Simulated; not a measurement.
# V2GaN: which structure is lowest

Aim: relax 2 candidate structures of V2GaN by the same steps and rank them by energy.

Computed with an electronic-structure code (DFT PBE, scalar-relativistic, plane waves, PAW, unless a step's input says otherwise).

## (1) The starting structure

Symmetry: P6_3/mmc, No. 194, hexagonal system. The conventional cell has a = 2.908 Å, b = 2.908 Å, c = 12.848 Å, α = 90.00°, β = 90.00°, γ = 120.00°. V (site symmetry 3m) has 3 N at 2.01 Å as nearest neighbours. Around Ga (site symmetry -6m2) lie 6 V at 2.70 Å and 6 Ga at 2.91 Å. N (site symmetry -3m) is surrounded by 6 V at 2.01 Å.

As a file:

```cif
data_structure
_symmetry_space_group_name_H-M 'P 1'
_symmetry_Int_Tables_number 1
_cell_length_a 2.9081
_cell_length_b 2.9081
_cell_length_c 12.8475
_cell_angle_alpha 90.000
_cell_angle_beta 90.000
_cell_angle_gamma 120.000
_cell_volume 94.10
loop_
_atom_site_label
_atom_site_type_symbol
_atom_site_fract_x
_atom_site_fract_y
_atom_site_fract_z
_atom_site_occupancy
V1 V 0.66667 0.33333 0.58557 1
V2 V 0.33333 0.66667 0.41443 1
V3 V 0.33333 0.66667 0.08557 1
V4 V 0.66667 0.33333 0.91443 1
Ga1 Ga 0.66667 0.33333 0.25000 1
Ga2 Ga 0.33333 0.66667 0.75000 1
N1 N 0.00000 0.00000 0.50000 1
N2 N 0.00000 0.00000 0.00000 1
```

This is candidate A: structure listed in a database for this formula (P6_3/mmc, No. 194).

## (2) Quick check of gap, pressure and forces (candidate A)

File input.yaml:

```yaml
crystal:
  lattice:
    - [2.9081484801, 0.0, 0.0]
    - [-1.45407424, 2.5185304617, 0.0]
    - [0.0, 0.0, 12.847505]
  atoms:
    - { symbol: V, position: [0.66666667, 0.33333333, 0.585572], spin: 2.0 }
    - { symbol: V, position: [0.33333333, 0.66666667, 0.414428], spin: 2.0 }
    - { symbol: V, position: [0.33333333, 0.66666667, 0.085572], spin: 2.0 }
    - { symbol: V, position: [0.66666667, 0.33333333, 0.914428], spin: 2.0 }
    - { symbol: Ga, position: [0.66666667, 0.33333333, 0.25] }
    - { symbol: Ga, position: [0.33333333, 0.66666667, 0.75] }
    - { symbol: "N", position: [0.0, 0.0, 0.5] }
    - { symbol: "N", position: [0.0, 0.0, 0.0] }
basis:
  ecutwfc: 420
kpoints:
  mp_grid: { grid: [6, 6, 2] }
hamiltonian:
  xc: pbe
scf:
  occupations: { method: gaussian, width: 0.1 }
  lower_state_search: "off"
output:
  forces: true
  stress: true
  eigenvalues: true
  populations: true
magnetization:
  spin_polarized: true
```

The run is started by

```sh
> dft run input.yaml --threads 1 --pin off --max-ram 2560MiB --backend cpu --events-out ev --progress --plain --runs-dir out
```

The program printed, shortened:

```text
[...]
SCF converged after 21 iterations
Magnetization: -0.0000 μB (44.0000 up, 44.0000 down)
Absolute magnetization: 0.0000 μB (∫|ρ↑−ρ↓|, with the PAW one-centre terms)
Spin contamination: 0.0000 ħ² per cell (⟨S²⟩ above its minimum at these occupations)
[...]
Free energy (F): -19989.932877 eV
[...]
E sigma→0 (E₀):  -19989.921140 eV
Entropy (-TS):   -0.023473 eV (-2.934 meV/atom)
Fermi energy:    15.912885 eV
[...]
--- Forces (eV/Å), atoms counted from 1 ---
  atom   1  V      0.00000000     0.00000000    -0.22831971
  atom   2  V     -0.00000000    -0.00000000     0.22831971
  atom   3  V     -0.00000000    -0.00000000    -0.22831971
[...]
  atom   7  N     -0.00000000    -0.00000000    -0.00000000
  atom   8  N     -0.00000000    -0.00000000     0.00000000
[...]
--- Stress (GPa, compression-positive) ---
       -1.586537       0.000000       0.000000
        0.000000      -1.586537       0.000000
        0.000000       0.000000       0.037597
  P = ⅓ Tr σ = -1.0452 GPa (-10.452 kbar)
--- Band table (eV; the first three rows and the last of 28) ---
[...]
--- Löwdin populations: 8 sites ---
  site symbol       q [e]    m [muB]
     0      V     12.2968    -0.0000
     1      V     12.2968    -0.0000
     2      V     12.2968    -0.0000
     3      V     12.2968    -0.0000
     4     Ga     13.5120     0.0000
     5     Ga     13.5120     0.0000
     6      N      5.6920     0.0000
     7      N      5.6920     0.0000
  spilling = 0.004601 (of n_electrons = 88.000000)
```

Run time: 20 s. Hardware: 1 thread of Arm Neoverse V2, shared host; peak memory 0.44 GiB.

Site by site:

| atom | Löwdin electrons |
| --- | --- |
| V1 | 12.30 |
| V2 | 12.30 |
| V3 | 12.30 |
| V4 | 12.30 |
| Ga5 | 13.51 |
| Ga6 | 13.51 |
| N7 | 5.69 |
| N8 | 5.69 |

The Löwdin counts miss 0.41 of the 88 electrons, which the atomic orbitals do not span, so they are no charges.

From the probe: pressure -1.0 GPa, largest force 0.23 eV/Å, gap on this mesh none (metal). By this gap the next run takes a mesh of 12×12×4.

(Part 1 of 4 ends here.)
